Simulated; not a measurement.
# TiSi2: response to strain

TiSi2 is deformed so: equal xx and yy strain of +3 %. What stress and forces result, by LAPW, PAW and all-electron datasets made for the crystal?

Method: DFT PBE, scalar-relativistic.

### Step 1. The starting structure

It takes space group Fddd (No. 70, orthorhombic). Conventional cell: a = 4.773 Å, b = 8.236 Å, c = 8.523 Å, α = 90.00°, β = 90.00°, γ = 90.00°. Ti (site symmetry 222) has 10 Si at 2.54 to 2.75 Å as nearest neighbours. Si (site symmetry 2) is surrounded by 5 Ti at 2.54 to 2.75 Å and 5 Si at 2.54 to 2.75 Å.

Structure file:

```
CELL_PARAMETERS angstrom
0.00000 4.11800 4.26150
2.38650 0.00000 4.26150
2.38650 4.11800 0.00000
ATOMIC_POSITIONS crystal
Ti 0.75000 0.75000 0.75000
Ti 0.50000 0.50000 0.50000
Si 0.08300 0.41700 0.08300
Si 0.41700 0.08300 0.41700
Si 0.16700 0.83300 0.16700
Si 0.83300 0.16700 0.83300
```

Atoms are numbered in the order of the input: Ti1, Ti2, Si3, Si4, Si5, Si6.

### Step 2. The deformed structure

Space group Fddd before, Fddd after.

### Step 3. Full-potential LAPW

File input.yaml:

```yaml
crystal:
  lattice:
    - [0.0, 4.24154, 4.2615]
    - [2.458095, 0.0, 4.2615]
    - [2.458095, 4.24154, 0.0]
  atoms:
    - { symbol: Ti, position: [0.75, 0.75, 0.75] }
    - { symbol: Ti, position: [0.5, 0.5, 0.5] }
    - { symbol: Si, position: [0.083, 0.417, 0.083] }
    - { symbol: Si, position: [0.417, 0.083, 0.417] }
    - { symbol: Si, position: [0.167, 0.833, 0.167] }
    - { symbol: Si, position: [0.833, 0.167, 0.833] }
kpoints:
  mp_grid: { grid: [8, 8, 8] }
  band_path:
    path:
      - [0.0, 0.0, 0.0]
      - [0.5, 0.0, 0.5]
      - [1.0, 0.5, 0.5]
      - [0.5, 0.5, 0.0]
      - [0.0, 0.0, 0.0]
      - [0.0, 0.4171421782, 0.4171421782]
      - [1.0, 0.5828578218, 0.5828578218]
      - [1.0, 0.5, 0.5]
      - [0.5, 0.0, 0.5]
    npoints: 5
scf:
  occupations: { method: fermi_dirac, width: 0.08 }
hamiltonian:
  xc: pbe
  pseudopotentials: { kind: all_electron, lapw: { basis_error: 0.0005 } }
output:
  forces: true
  stress: true
  eigenvalues: true
```

Run with:

```bash
$ dft run input.yaml --threads 2 --pin off --max-ram 6144MiB --backend cpu --events-out ev --progress --plain --runs-dir out
```

The program printed (excerpt; [...] marks lines left out):

```text
LAPW: plane waves up to 8.187 Å⁻¹, error target 5.0e-4 eV per atom; small_component_spin mean_spin; Si in spheres of 1.157 Å, 12 of its electrons in bands, Dirac shells []; Ti in spheres of 1.402 Å, 12 of its electrons in bands, Dirac shells []
[...]
Pseudopotentials: kind: all_electron
Pseudopotential: Ti, LAPW, valence charge 12, Koelling and Harmon's equation, gaussian nucleus
Pseudopotential: Si, LAPW, valence charge 12, Koelling and Harmon's equation, gaussian nucleus
Functional definition: PBE
[...]
Crystal: 6 atoms, lattice volume = 88.862 Å³
Basis set: ecut = 255.3635430011291 eV, 807 PW (Γ), FFT grids on a1−a2, a2, a3, exchange–correlation at level 2
Bands: 44, of which v1, the nominal top of the filled ones, is band 36 counted from 1 (35 counted from 0)
Symmetry: 8 space group operations
Space group: Fddd (ITA 70), of the structure as read, at distance tolerance 4.5e-5 Å
k-points: 95 of 512
[...]
SCF iter   1: F=—  HF=-78039.461984 eV  |F-HF|=—  |Δ(HF+E_count)|=         —  Δρ=2.68e-2  dr2=7.36e-1  ethr=1.02e-3  ⟨swp⟩=2.1  Hψ=28527  notcnv=0
[...]
the basis was enlarged: its passes take 1.1 MiB over the memory plan, 2 of 2 planned eigensolver slots
[...]
SCF iter   9: F=-78039.013343 eV  HF=-78039.013343 eV  |F-HF|=1.29e-8  |Δ(HF+E_count)|=   3.02e-8  Δρ=2.26e-6  dr2=5.39e-9  ethr=1.76e-10  ⟨swp⟩=2.5  Hψ=11838  notcnv=0
[...]
NSCF: frozen V_eff on 41 k-points
SCF converged after 9 iterations
Free energy (F): -78039.013343 eV
[...]
E sigma→0 (E₀):  -78038.990804 eV
Entropy (-TS):   -0.045078 eV (-7.513 meV/atom)
Fermi energy:    13.076814 eV
[...]
--- Forces (eV/Å), atoms counted from 1 ---
  atom   1  Ti     0.00000000     0.00000000     0.00000000
  atom   2  Ti    -0.00000000     0.00000000     0.00000000
  atom   3  Si     0.00000000     0.14125960     0.00000000
  atom   4  Si     0.00000000    -0.14125960     0.00000000
  atom   5  Si     0.00000000    -0.14125960    -0.00000000
  atom   6  Si     0.00000000     0.14125960     0.00000000
[...]
--- Stress (GPa, compression-positive) ---
       -6.377830       0.000000       0.000000
        0.000000      -7.226314       0.000000
        0.000000       0.000000      -0.755208
  P = ⅓ Tr σ = -4.7865 GPa (-47.865 kbar)
--- Band table (eV; the first three rows and the last of 95) ---
[...]
```

Run time: 42 s. Hardware: 2 threads of AMD EPYC 7B13 (Zen 3), shared host; peak memory 0.92 GiB.

This run gives: pressure -4.79 GPa; no gap; largest force 0.141 eV/Å.

### Step 4. PAW with frozen cores

File input.yaml:

```yaml
crystal:
  lattice:
    - [0.0, 4.24154, 4.2615]
    - [2.458095, 0.0, 4.2615]
    - [2.458095, 4.24154, 0.0]
  atoms:
    - { symbol: Ti, position: [0.75, 0.75, 0.75] }
    - { symbol: Ti, position: [0.5, 0.5, 0.5] }
    - { symbol: Si, position: [0.083, 0.417, 0.083] }
    - { symbol: Si, position: [0.417, 0.083, 0.417] }
    - { symbol: Si, position: [0.167, 0.833, 0.167] }
    - { symbol: Si, position: [0.833, 0.167, 0.833] }
kpoints:
  mp_grid: { grid: [8, 8, 8] }
scf:
  occupations: { method: fermi_dirac, width: 0.08 }
hamiltonian:
  xc: pbe
  pseudopotentials: { kind: paw }
output:
  forces: true
  stress: true
  eigenvalues: true
  efg: { contact_densities: true }
```

Run with:

```bash
$ dft run input.yaml --threads 2 --pin off --max-ram 6144MiB --backend cpu --events-out ev --progress --plain --runs-dir out
```

The program printed:

```text
Engine: dft
Pseudopotentials: kind: paw
Pseudopotential: Ti, paw, valence charge 12, recommended cutoff 420 eV (normal)
Pseudopotential: Si, paw, valence charge 4, recommended cutoff 420 eV (normal)
[... 1 set-up line as earlier in the session ...]
  parameter kappa = 0.804
  parameter beta = 0.06672455060314922
  exchange = pbe_x(kappa = kappa, mu = beta*pi^2/3)
  correlation = pbe_c(beta = beta)
Crystal: 6 atoms, lattice volume = 88.862 Å³
Basis set: ecut = 420 eV, 1721 PW (Γ), exchange–correlation on 90×72×72 points (8 copies of the dense FFT grid, shifted against one another)
Bands: 26, of which v1, the nominal top of the filled ones, is band 20 counted from 1 (19 counted from 0)
[... 2 set-up lines as earlier in the session ...]
k-points: 95 of 512
Non-local potential: Ti, projectors of the file, l = 0: 3, l = 1: 2, l = 2: 3, l = 3: 1
Non-local potential: Si, projectors of the file, l = 0: 2, l = 1: 2, l = 2: 2
PAW form: soft (Blöchl's): semilocal exchange-correlation on the pseudo side does not see the compensation charge
PAW one-centre angular grid: Ti, 590 points (default); XC on 64 Gauss nodes
PAW one-centre angular grid: Si, 110 points (default); XC on 64 Gauss nodes
Initial density: superposition of atomic densities (neutral atoms: chi_scale 0, normalization atom), corrected by the library's trained network
Initial wavefunctions: pseudopotential atomic-orbital guess
Functional: x = pbe(κ = 0.804, μ = 0.2195149727645171), c = pbe(β = 0.06672455060314922)
SCF iter   1: F=—  HF=-7545.851612 eV  |F-HF|=—  |Δ(HF+E_count)|=         —  Δρ=3.82e-3  dr2=1.55e-2  ethr=1.77e-3  ⟨swp⟩=6.0  Hψ=12137  notcnv=0  defer=3
preconditioner: auto → Kerker (q_TF=auto, 2.388 Å⁻¹)  [metal: Δε(μ)=0.011 eV  Ē_g=6.123 eV  σ=0.080 eV  W_gap=0.03  n_scr=16 (ndim 8)  ℏωp=19.3 eV  f_vac=0.000  D(μ)=2.17/eV (n_scr^D=16)]
SCF iter   2: F=—  HF=-7545.850231 eV  |F-HF|=—  |Δ(HF+E_count)|=   1.38e-3  Δρ=1.84e-3  dr2=2.98e-3  ethr=3.88e-5  ⟨swp⟩=1.3  Hψ=3270  notcnv=0
SCF iter   3: F=—  HF=-7545.850227 eV  |F-HF|=—  |Δ(HF+E_count)|=   4.57e-6  Δρ=5.54e-4  dr2=3.08e-4  ethr=7.45e-6  ⟨swp⟩=2.3  Hψ=3619  notcnv=0
SCF iter   4: F=—  HF=-7545.850195 eV  |F-HF|=—  |Δ(HF+E_count)|=   3.18e-5  Δρ=9.06e-5  dr2=7.48e-6  ethr=7.71e-7  ⟨swp⟩=2.2  Hψ=3398  notcnv=0
SCF iter   5: F=—  HF=-7545.850195 eV  |F-HF|=—  |Δ(HF+E_count)|=   5.25e-7  Δρ=1.82e-5  dr2=1.75e-7  ethr=1.87e-8  ⟨swp⟩=2.0  Hψ=3487  notcnv=0
SCF iter   6: F=-7545.850195 eV  HF=-7545.850195 eV  |F-HF|=6.72e-9  |Δ(HF+E_count)|=   6.37e-8  Δρ=3.15e-6  dr2=9.95e-9  ethr=2.50e-10  ⟨swp⟩=5.6  Hψ=9880  notcnv=0
SCF 1 converged in 6 iterations: F = -7545.850195 eV  dr2 = 9.95e-9
SCF converged after 6 iterations
Free energy (F): -7545.850195 eV
Harris-Foulkes:  -7545.850195 eV  (|F-HF|=6.72e-9)
Internal energy: -7545.805109 eV  (E = F + TS)
E sigma→0 (E₀):  -7545.827652 eV
Entropy (-TS):   -0.045085 eV (-7.514 meV/atom)
Fermi energy:    11.802060 eV
--- Per-component energies (eV) ---
  E_band       = -246.492049
  E_kinetic    = 712.206773
  E_local      = -2097.126653  (includes V_loc(G=0)·N_el)
  E_nonlocal   = 116.402110
  E_hartree    = 905.451546
  E_xc         = -420.668595
  E_vxc        = -437.737465  (∫ρ·V_xc dr)
  E_paw        = -4145.453039  (= ΣΔE_a)
  E_vpaw       = -351.135465  (= ΣTr[D̂ρ^β])
  E_aug_tail   = 0.000247  (compensation charges beyond the density's cutoff)
  E_ewald      = -2616.617498
  E_smearing   = -0.045085  (= −TS)
  E_closure    = -0.000000  (closes the sum)
  Σ components = -7545.850195   (vs F -7545.850195, Δ=0.00e0)
--- Forces (eV/Å), atoms counted from 1 ---
  atom   1  Ti     0.00000000     0.00000000     0.00000000
  atom   2  Ti    -0.00000000     0.00000000     0.00000000
  atom   3  Si     0.00000000     0.14150842     0.00000000
  atom   4  Si     0.00000000    -0.14150842     0.00000000
  atom   5  Si     0.00000000    -0.14150842     0.00000000
  atom   6  Si     0.00000000     0.14150842     0.00000000
  max |Σ_I F_I| component: 0.00e0 eV/Å
--- Stress (GPa, compression-positive) ---
       -6.381654       0.000000       0.000000
        0.000000      -7.216425       0.000000
        0.000000       0.000000      -0.755230
  P = ⅓ Tr σ = -4.7844 GPa (-47.844 kbar)
--- PAW observables at the nuclei: V_zz in 10²¹ V/m², potentials from the cell's mean, atoms counted from 1 ---
  atom   1  Ti V_zz =    -2.316724   η = 0.6969   by run symmetry: allowed
            electrostatic potential = -2530.685766 V   contact ρ = 56781.800023 e/Å³
  atom   2  Ti V_zz =    -2.316724   η = 0.6969   by run symmetry: allowed
            electrostatic potential = -2530.685766 V   contact ρ = 56781.800023 e/Å³
  atom   3  Si V_zz =    -3.911953   η = 0.1847   by run symmetry: allowed
            electrostatic potential = -1363.595637 V   contact ρ = 12813.462423 e/Å³
  atom   4  Si V_zz =    -3.911953   η = 0.1847   by run symmetry: allowed
            electrostatic potential = -1363.595637 V   contact ρ = 12813.462423 e/Å³
  atom   5  Si V_zz =    -3.911953   η = 0.1847   by run symmetry: allowed
            electrostatic potential = -1363.595637 V   contact ρ = 12813.462423 e/Å³
  atom   6  Si V_zz =    -3.911953   η = 0.1847   by run symmetry: allowed
            electrostatic potential = -1363.595637 V   contact ρ = 12813.462423 e/Å³
--- Band table (eV; the first three rows and the last of 95) ---
  k-point 0: bands = ["-44.5933", "-44.5707", "-20.9592", "-20.9278", "-20.8872", "-20.8736", "-20.8622", "-20.8270", "-0.3946", "5.2825", "5.8683", "6.7609", "7.2674", "7.8583", "8.1772", "9.4438", "9.7420", "9.7788", "10.0133", "10.2598", "10.9514", "13.7429", "14.6437", "14.8306", "14.8659", "15.1792"]
  k-point 1: bands = ["-44.5927", "-44.5713", "-20.9583", "-20.9284", "-20.8898", "-20.8731", "-20.8608", "-20.8280", "-0.2390", "5.0418", "5.4542", "6.4447", "7.4578", "8.0800", "8.4098", "9.2411", "9.6142", "9.7749", "10.3458", "10.6579", "10.9244", "13.5926", "14.5342", "14.6180", "14.8516", "14.9880"]
  k-point 2: bands = ["-44.5909", "-44.5730", "-20.9569", "-20.9290", "-20.8967", "-20.8712", "-20.8584", "-20.8302", "0.2140", "4.4334", "4.6279", "6.2747", "7.2654", "7.9578", "8.8642", "9.1295", "10.0275", "10.4067", "10.6296", "10.7769", "11.4916", "13.1774", "14.2605", "14.3542", "14.5115", "14.5754"]
  k-point 94: bands = ["-44.5819", "-44.5819", "-20.9351", "-20.9351", "-20.8814", "-20.8814", "-20.8567", "-20.8567", "1.5284", "1.5284", "6.6597", "6.6597", "7.0757", "7.0757", "9.0003", "9.0003", "10.1385", "10.1385", "10.8416", "10.8416", "12.8020", "12.8020", "14.7688", "14.7688", "14.9721", "14.9721"]
```

It took 5.3 s on 2 threads of AMD EPYC 7B13 (Zen 3), shared host; peak memory 0.57 GiB.

This run gives: pressure -4.78 GPa; no gap; largest force 0.142 eV/Å; Vzz Ti1 -2.32 (η = 0.70), Si3 -3.91 (η = 0.18) (10²¹ V/m²).

### Step 5. Datasets made for this crystal

input.yaml: that of step 4 with these lines changed.

```diff
@@ -18,3 +18,3 @@
   xc: pbe
-  pseudopotentials: { kind: paw }
+  pseudopotentials: { kind: all_electron, datasets: crystal }
 output:
```

Run with:

```bash
$ dft run input.yaml --threads 2 --pin off --max-ram 6144MiB --backend cpu --events-out ev --progress --plain --runs-dir out
```

The program printed:

```text
hamiltonian.pseudopotentials.datasets: crystal makes datasets for this crystal and solves the spheres of its atoms anew in each pass: cutoff 240.0 eV, the density's 960.0 eV; for an error of 0.50 meV an atom under PBE, 3.0 meV for the cell; an energy difference from a run of another recipe may be off by several times the error for the cell, under r2SCAN by more, where some 0.1 meV an atom stays at smaller errors; Si in spheres of 1.180 Å, 4 of its electrons in bands; Ti in spheres of 1.376 Å, 4 of its electrons in bands, 8 on its site; only band paths and densities of states list, in semicore columns, the levels of the semicore shells that are solved separately: 3s of Ti, 3p of Ti
[... 2 set-up lines as earlier in the session ...]
Pseudopotential: Ti, paw, valence charge 12, recommended cutoff 240 eV (normal), Koelling and Harmon's equation, gaussian nucleus
Pseudopotential: Si, paw, valence charge 4, recommended cutoff 240 eV (normal), Koelling and Harmon's equation, gaussian nucleus
[... 5 set-up lines as earlier in the session ...]
Crystal: 6 atoms, lattice volume = 88.862 Å³
Basis set: ecut = 240 eV, 735 PW (Γ), exchange–correlation on 64×50×50 points (8 copies of the dense FFT grid, shifted against one another)
Bands: 18, of which v1, the nominal top of the filled ones, is band 12 counted from 1 (11 counted from 0)
[... 2 set-up lines as earlier in the session ...]
k-points: 95 of 512
Non-local potential: Ti, projectors of the file, l = 0: 1, l = 1: 1, l = 2: 2
Non-local potential: Si, projectors of the file, l = 0: 1, l = 1: 1
[... 1 set-up line as earlier in the session ...]
PAW one-centre angular grid: Ti, 590 points (default); XC on its mesh's 1951 points in the sphere
PAW one-centre angular grid: Si, 110 points (default); XC on its mesh's 1949 points in the sphere
Initial density: superposition of atomic densities (neutral atoms: chi_scale 0, normalization atom)
[... 2 set-up lines as earlier in the session ...]
iter 1 solved again at ethr=4.94e-3 eV; its pass at ethr=1.00e-1 eV (dr2=1.18e0 eV) is discarded
SCF iter   1: F=—  HF=-78039.387656 eV  |F-HF|=—  |Δ(HF+E_count)|=         —  Δρ=3.74e-2  dr2=1.22e0  ethr=4.94e-3  ⟨swp⟩=3.5  Hψ=11401  notcnv=0
preconditioner: auto → Kerker (q_TF=auto, 2.194 Å⁻¹)  [metal: Δε(μ)=0.006 eV  Ē_g=6.302 eV  σ=0.080 eV  W_gap=0.02  n_scr=16 (ndim 8)  ℏωp=19.3 eV  f_vac=0.004  D(μ)=2.02/eV (n_scr^D=12)]
SCF iter   2: F=—  HF=-78039.135788 eV  |F-HF|=—  |Δ(HF+E_count)|=   2.52e-1  Δρ=2.02e-2  dr2=4.56e-1  ethr=4.94e-3  ⟨swp⟩=2.2  Hψ=3446  notcnv=0  defer=1
iter 3 solved again at ethr=1.70e-4 eV; its pass at ethr=1.90e-3 eV (dr2=4.07e-2 eV) is discarded
SCF iter   3: F=—  HF=-78039.021648 eV  |F-HF|=—  |Δ(HF+E_count)|=   1.14e-1  Δρ=6.53e-3  dr2=3.44e-2  ethr=1.70e-4  ⟨swp⟩=3.7  Hψ=8190  notcnv=0  defer=16
eigensolver tolerance schedule: the retry pair's looser diagonalisation over-reported the residual by 0.18 of it (diagonalisation noise at 0.21 of the residual, at the tolerance the schedule requests for it); recorded, not acted on — ethr = c·dr2/N_el stays at c = 1.0e-1
SCF iter   4: F=—  HF=-78039.013878 eV  |F-HF|=—  |Δ(HF+E_count)|=   7.77e-3  Δρ=2.26e-3  dr2=4.58e-3  ethr=1.43e-4  ⟨swp⟩=3.0  Hψ=3673  notcnv=0  defer=2
SCF iter   5: F=—  HF=-78039.013704 eV  |F-HF|=—  |Δ(HF+E_count)|=   1.74e-4  Δρ=9.04e-4  dr2=1.12e-3  ethr=1.91e-5  ⟨swp⟩=3.1  Hψ=3438  notcnv=0  defer=2
SCF iter   6: F=—  HF=-78039.013500 eV  |F-HF|=—  |Δ(HF+E_count)|=   2.04e-4  Δρ=1.20e-4  dr2=9.56e-6  ethr=4.66e-6  ⟨swp⟩=3.1  Hψ=4101  notcnv=0  defer=3
SCF iter   7: F=—  HF=-78039.013507 eV  |F-HF|=—  |Δ(HF+E_count)|=   6.51e-6  Δρ=8.79e-5  dr2=1.30e-5  ethr=3.98e-8  ⟨swp⟩=4.7  Hψ=5202  notcnv=0
SCF iter   8: F=—  HF=-78039.013505 eV  |F-HF|=—  |Δ(HF+E_count)|=   2.21e-6  Δρ=2.78e-5  dr2=1.11e-6  ethr=3.98e-8  ⟨swp⟩=4.0  Hψ=3860  notcnv=0
SCF iter   9: F=-78039.013504 eV  HF=-78039.013504 eV  |F-HF|=7.39e-8  |Δ(HF+E_count)|=   2.00e-7  Δρ=7.75e-6  dr2=9.32e-8  ethr=4.64e-9  ⟨swp⟩=2.8  Hψ=3064  notcnv=0
SCF 1 converged in 9 iterations: F = -78039.013505 eV  dr2 = 9.32e-8
  Residual-converged pass: ⟨swp⟩=5.2  Hψ=5847  notcnv=0  max |occ|·‖R‖ = 6.6e-6 eV (tolerance 6.7e-6 eV)  dr2=4.75e-8  dr2_onsite=1.91e-8  max |Δocc| = 1.3e-8
SCF converged after 9 iterations
Free energy (F): -78039.013505 eV
Harris-Foulkes:  -78039.013505 eV  (|F-HF|=7.39e-8)
Internal energy: -78038.968427 eV  (E = F + TS)
E sigma→0 (E₀):  -78038.990966 eV
Entropy (-TS):   -0.045078 eV (-7.513 meV/atom)
Past the cutoff: the bands carry plane waves up to 1.75 times it, of which those up to 1.5 times it add -0.000264 eV an atom, each by itself; the spheres take 0.000062 eV an atom off the energy for waves past 1.75 times it
By the cutoff:   a pressure is off by up to 0.005 GPa (1.2 times the spheres' own share and the shells' term, over an atom's volume, and 0.004 GPa: a bound that held against runs at twice the plane waves)
Past the cutoffs: a stress includes 0.0013 GPa for waves and charges beyond them, in addition to the slope of what the spheres take
In the spheres:  the bands' charges fall short by 1.2e-6 e at most (sound up to 1e-3), those of shells solved beside the bands by 3.8e-6 e (sound up to 5e-4)
Fermi energy:    13.076825 eV
--- Per-component energies (eV) ---
  The terms above E_closure are by the made datasets' own strengths, without shells solved beside the bands.
--- Forces (eV/Å), atoms counted from 1 ---
  atom   1  Ti     0.00000000     0.00000000     0.00000000
  atom   2  Ti     0.00000000     0.00000000     0.00000000
  atom   3  Si     0.00000000     0.14133444     0.00000000
  atom   4  Si     0.00000000    -0.14133444     0.00000000
  atom   5  Si     0.00000000    -0.14133444     0.00000000
  atom   6  Si     0.00000000     0.14133444     0.00000000
  max |Σ_I F_I| component: 2.78e-17 eV/Å
--- Stress (GPa, compression-positive) ---
       -6.377755       0.000000       0.000000
        0.000000      -7.227864       0.000000
        0.000000       0.000000      -0.751474
  P = ⅓ Tr σ = -4.7857 GPa (-47.857 kbar)
  It holds what live shells' own plane waves past their cutoff add
--- PAW observables at the nuclei: V_zz in 10²¹ V/m², potentials from the cell's mean, atoms counted from 1 ---
  atom   1  Ti V_zz =    -2.258672   η = 0.7072   by run symmetry: allowed
            electrostatic potential = -2530.617380 V   contact ρ = 56829.208054 e/Å³
  atom   2  Ti V_zz =    -2.258672   η = 0.7072   by run symmetry: allowed
            electrostatic potential = -2530.617380 V   contact ρ = 56829.208054 e/Å³
  atom   3  Si V_zz =    -3.901096   η = 0.1919   by run symmetry: allowed
            electrostatic potential = -1363.471949 V   contact ρ = 12822.443449 e/Å³
  atom   4  Si V_zz =    -3.901096   η = 0.1919   by run symmetry: allowed
            electrostatic potential = -1363.471949 V   contact ρ = 12822.443449 e/Å³
  atom   5  Si V_zz =    -3.901096   η = 0.1919   by run symmetry: allowed
            electrostatic potential = -1363.471949 V   contact ρ = 12822.443449 e/Å³
  atom   6  Si V_zz =    -3.901096   η = 0.1919   by run symmetry: allowed
            electrostatic potential = -1363.471949 V   contact ρ = 12822.443449 e/Å³
--- Band table (eV; the first three rows and the last of 95) ---
  k-point 0: bands = ["0.8802", "6.5549", "7.1426", "8.0352", "8.5429", "9.1311", "9.4506", "10.7170", "11.0170", "11.0536", "11.2875", "11.5335", "12.2261", "15.0175", "15.9187", "16.1053"]
  k-point 1: bands = ["1.0357", "6.3146", "6.7285", "7.7181", "8.7325", "9.3540", "9.6834", "10.5155", "10.8876", "11.0497", "11.6196", "11.9324", "12.1991", "14.8672", "15.8087", "15.8924"]
  k-point 2: bands = ["1.4886", "5.7075", "5.9010", "7.5476", "8.5397", "9.2324", "10.1383", "10.4034", "11.3015", "11.6815", "11.9038", "12.0510", "12.7663", "14.4520", "15.5350", "15.6286"]
  k-point 94: bands = ["2.8027", "2.8027", "7.9337", "7.9337", "8.3494", "8.3494", "10.2738", "10.2738", "11.4125", "11.4125", "12.1160", "12.1160", "14.0772", "14.0772", "16.0431", "16.0431"]
```

It took 12 s on 2 threads of AMD EPYC 7B13 (Zen 3), shared host; peak memory 0.87 GiB.

In short: pressure -4.79 GPa; no gap; largest force 0.141 eV/Å; Vzz Ti1 -2.26 (η = 0.71), Si3 -3.90 (η = 0.19) (10²¹ V/m²).

### Step 6. Stress and forces compared

Stress (GPa, compression positive):

| method | xx | yy | zz | yz | xz | xy |
| --- | --- | --- | --- | --- | --- | --- |
| LAPW | -6.38 | -7.23 | -0.76 | 0.00 | 0.00 | 0.00 |
| PAW | -6.38 | -7.22 | -0.76 | 0.00 | 0.00 | 0.00 |
| crystal datasets | -6.38 | -7.23 | -0.75 | 0.00 | 0.00 | 0.00 |

Forces (eV/Å):

| atom | LAPW x | LAPW y | LAPW z | PAW x | PAW y | PAW z | crystal datasets x | crystal datasets y | crystal datasets z |
| --- | --- | --- | --- | --- | --- | --- | --- | --- | --- |
| Ti1 | 0.000 | 0.000 | 0.000 | 0.000 | 0.000 | 0.000 | 0.000 | 0.000 | 0.000 |
| Ti2 | 0.000 | 0.000 | 0.000 | 0.000 | 0.000 | 0.000 | 0.000 | 0.000 | 0.000 |
| Si3 | 0.000 | 0.141 | 0.000 | 0.000 | 0.142 | 0.000 | 0.000 | 0.141 | 0.000 |
| Si4 | 0.000 | -0.141 | 0.000 | 0.000 | -0.142 | 0.000 | 0.000 | -0.141 | 0.000 |
| Si5 | 0.000 | -0.141 | 0.000 | 0.000 | -0.142 | 0.000 | 0.000 | -0.141 | 0.000 |
| Si6 | 0.000 | 0.141 | 0.000 | 0.000 | 0.142 | 0.000 | 0.000 | 0.141 | 0.000 |

```
          method  pressure (GPa)  largest force (eV/Å)  Vzz Ti1 (10²¹ V/m²)  Vzz Si3 (10²¹ V/m²)  SCF cycles, all passes
            LAPW           -4.79                 0.141                    –                    –                       9
             PAW           -4.78                 0.142                -2.32                -3.91                       6
crystal datasets           -4.79                 0.141                -2.26                -3.90                       9
```

### Step 7. What came out

| quantity | value |
| --- | --- |
| pressure | LAPW -4.79, PAW -4.78, crystal datasets -4.79 GPa |
| largest shear or deviatoric stress (LAPW) | 4.03 GPa |

What this shows: The largest part of the stress beyond the pressure is 4.03 GPa in size, in the zz component; the atoms are carried along and not relaxed. No run of the undeformed cell stands beside it, so the pressure holds what the given cell had before the change. PAW: stress within 0.01 GPa of LAPW, forces within 1 meV/Å. Crystal datasets: stress within 0.01 GPa of LAPW, forces within 1 meV/Å.
